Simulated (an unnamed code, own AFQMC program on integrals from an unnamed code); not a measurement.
# C2H6Sn (singlet): quantum Monte Carlo beside coupled cluster as a fragment species, def2-TZVP, part 2 of 2

unnamed code, Gaussian basis, and an in-house AFQMC program on its integrals; all values are calculated; def2-TZVP, frozen cores. Earlier steps stand in the parts before.

## 13. CCSD(T) on UHF

Contents of in.yaml:

```yaml
crystal:
  periodic: [false, false, false]
  atoms:
    - {symbol: C, position_ang: [-0.676890, 1.670482, -0.935465]}
    - {symbol: Sn, position_ang: [0.500499, 0.465360, 0.067253]}
    - {symbol: C, position_ang: [0.440253, -1.673989, -0.069396]}
    - {symbol: H, position_ang: [-1.432770, 1.282654, -1.622642]}
    - {symbol: H, position_ang: [-0.603211, 2.754979, -0.825043]}
    - {symbol: H, position_ang: [1.691844, 1.045005, 1.145831]}
    - {symbol: H, position_ang: [1.409968, -2.054031, -0.419963]}
    - {symbol: H, position_ang: [-0.344841, -1.970872, -0.778103]}
    - {symbol: H, position_ang: [0.223748, -2.106487, 0.917427]}
basis:
  gaussian: {orbitals: def2-TZVP}
magnetization: {spin_polarized: true, initial_magnetization: 0}
correlation: {method: ccsd_t, electrons: outside_noble_gas, hamiltonian_folder: ham}
```

Started as:

```bash
$ dft run in.yaml --threads 1 --pin off --events-out ev --progress --plain --max-ram 16896MiB --backend cuda --devices 0, --max-vram 18GiB
```

The program printed, cut to the lines that bear on the results:

```text
Functional definition: HF
  name "HF"
  cite "Fock, Z. Phys. 61, 126 (1930) doi:10.1007/BF01340294"
  parent pbe
[...]
1170 factors; integrals over basis functions are off by at most 1.2e-3 eV
[...]
mean field -7959.96510148 eV, -292.5233220214 hartree, gradient 1.5e-6 eV, S^2 0.525652; 7 other end points of the search recorded, 0 dependent functions left out
determinant -7959.96510148 eV, -292.5233220214 hartree, with singles and doubles -7973.00213706 eV, -293.0024242419 hartree
determinant -7959.75738215 eV, -292.5156884767 hartree, with singles and doubles -7973.09159766 eV, -293.0057118582 hartree
11 core orbitals not correlated: weight in the atoms' cores, before any rotation towards them, 0.990 or more for the frozen orbitals, at most 0.006 for the correlated occupied ones
reference -7959.96510148 eV, -292.5233220214 hartree; 9, 9 occupied and 128, 128 virtual orbitals, 1170 factors
second order -11.40969897 eV of doubles, -0.00000000 eV of singles
cycle   1  -12.90309663 eV  change   -7.2e-1 eV  update   2.9e-2
[...]
cycle  10  -12.95529304 eV  change   -9.3e-6 eV  update   1.6e-5
perturbative correction -0.57191418 eV, -0.0210174584 hartree
Total energy: -7973.49230870 eV, -293.0204377176 hartree
```

Wall time 16 s (1 × NVIDIA H100 80GB HBM3 with 1 thread of AMD EPYC 7R13 (Zen 3), shared host); peak host memory 4.8 GiB.

From the report: ⟨S²⟩ of the determinant 0.526 (pure singlet: 0.00); correlation -13.5272 eV; T1 0.063; largest double amplitude 0.15. The determinant is far from a pure spin state, so its energy mixes those of several spin states (harmless only where they are near-degenerate, as at dissociation).

This run also writes the integrals to the folder ham.

## 14. Phaseless AFQMC, CISD trial on UHF

It reads the integrals that the CCSD(T) run on this determinant wrote.

Started as:

```bash
$ afqmc ham --method phaseless --trial cisd --walkers 1400 --populations 20 --least-time 60 --time-step 0.005 --steps-per-block 50 --equilibration-blocks 28 --max-blocks 4000 --target-error 0.00026 --factor-cut 1e-05 --start spin_pure --seed 9071 --release-times 0.24,0.51,0.99,1.5 --release-step 0.03 --release-every 4 --taylor-order 6
```

The program printed:

```text
orbitals 137  electrons 9 9  factors 1112 of 1170
reference energy -292.52332202 Eh
CCSD correlation -0.47609861 Eh in 15 cycles, weight of the determinant in the CISD state 0.7002
energy of the start -292.914907 Eh
 block  time / (1/Eh)  mean weight  energy / Eh
     1     0.250  1.0007  -292.952379
     2     0.500  1.0005  -292.979656
     3     0.750  0.9996  -292.996380
     4     1.000  0.9993  -293.004223
     5     1.250  0.9999  -293.008585
     6     1.500  1.0001  -293.014573
     7     1.750  1.0000  -293.019862
     8     2.000  0.9995  -293.019065
     9     2.250  1.0003  -293.018482
    10     2.500  1.0001  -293.021380
    13     3.250  1.0006  -293.024430
    16     4.000  0.9994  -293.024941
    19     4.750  0.9996  -293.024013
    22     5.500  1.0003  -293.026370
    25     6.250  0.9994  -293.030360
    28     7.000  1.0009  -293.030394
    31     7.750  1.0001  -293.025420
    34     8.500  1.0005  -293.028539
    37     9.250  1.0008  -293.026606
    40    10.000  0.9989  -293.023482
    43    10.750  1.0004  -293.019980
    46    11.500  0.9998  -293.024083
    49    12.250  1.0000  -293.024251
    52    13.000  1.0004  -293.023947
    55    13.750  0.9998  -293.025356
    58    14.500  0.9990  -293.023713
    61    15.250  0.9997  -293.025767
    64    16.000  0.9995  -293.026039
    67    16.750  1.0007  -293.027677
    70    17.500  1.0000  -293.029686
    73    18.250  0.9998  -293.022250
    76    19.000  1.0005  -293.021140
    79    19.750  1.0005  -293.027616
    82    20.500  0.9996  -293.021817
    85    21.250  1.0007  -293.024554
    88    22.000  1.0001  -293.024961
    91    22.750  0.9996  -293.021804
    94    23.500  0.9996  -293.028052
    97    24.250  1.0000  -293.026872
   100    25.000  1.0001  -293.022782
   103    25.750  1.0000  -293.030018
   106    26.500  0.9993  -293.023377
   109    27.250  0.9994  -293.025676
   112    28.000  0.9998  -293.025907
   115    28.750  1.0001  -293.023673
   118    29.500  1.0002  -293.025451
   121    30.250  1.0004  -293.028620
   124    31.000  1.0001  -293.022786
   127    31.750  0.9998  -293.023806
error from the spread of 20 populations
released: time / (1/Eh)  energy / Eh  error  mean overlap
  0.24  -293.024724  0.000606  0.9961
  0.51  -293.025071  0.000586  0.9892
  0.99  -293.024127  0.000631  0.9906
  1.50  -293.024175  0.000776  0.9863
energy -293.025221 +/- 0.000407 Eh
```

Energy -7973.6225 ± 0.0111 eV. Caveats: constraint bias not in the error; error above the target.

## 15. All levels side by side

On the RHF determinant, counted from CCSD(T) (a yardstick, not exact):

| level | energy (eV) | from CCSD(T) (kJ/mol) | statistical error (kJ/mol) |
| --- | --- | --- | --- |
| HF | -7959.7574 | +1330.6 |  |
| MP2 | -7971.9190 | +157.1 |  |
| CCSD | -7972.9596 | +56.7 |  |
| CCSD(T) | -7973.5477 | 0.0 |  |
| Phaseless AFQMC, CISD trial, step 0.005, 1400 walkers | -7973.6061 | -5.6 | 0.9 |

On the UHF determinant, counted from CCSD(T) (a yardstick, not exact):

| level | energy (eV) | from CCSD(T) (kJ/mol) | statistical error (kJ/mol) |
| --- | --- | --- | --- |
| HF | -7959.9651 | +1305.2 |  |
| MP2 | -7971.3748 | +204.3 |  |
| CCSD | -7972.9204 | +55.2 |  |
| CCSD(T) | -7973.4923 | 0.0 |  |
| Phaseless AFQMC, CISD trial, step 0.005, 1400 walkers | -7973.6225 | -12.6 | 1.1 |

The functionals' totals stand on their own zeros and serve differences with other points: PBE -7998.896 eV; r2SCAN -8002.863 eV; PBE0 -7999.446 eV; B3LYP -8004.333 eV; wB97M-V -7999.196 eV; B2PLYP -7992.206 eV.

## 16. Outcome

The summary covers parts 1 to 2.

| quantity | value |
| --- | --- |
| Phaseless AFQMC, CISD trial on RHF from CCSD(T) | -5.6 ± 0.9 kJ/mol |
| Phaseless AFQMC, CISD trial on UHF from CCSD(T) | -12.6 ± 1.1 kJ/mol |

What this shows: On RHF the phaseless walk with the CISD trial lies -5.6 kJ/mol from CCSD(T), 6 times its error bar. On UHF the phaseless walk with the CISD trial lies -12.6 kJ/mol from CCSD(T), 12 times its error bar. Error bars are statistical and leave out the constraint, the time step and what remains of the start. Sn carries a core potential, and spin-orbit coupling is left out.
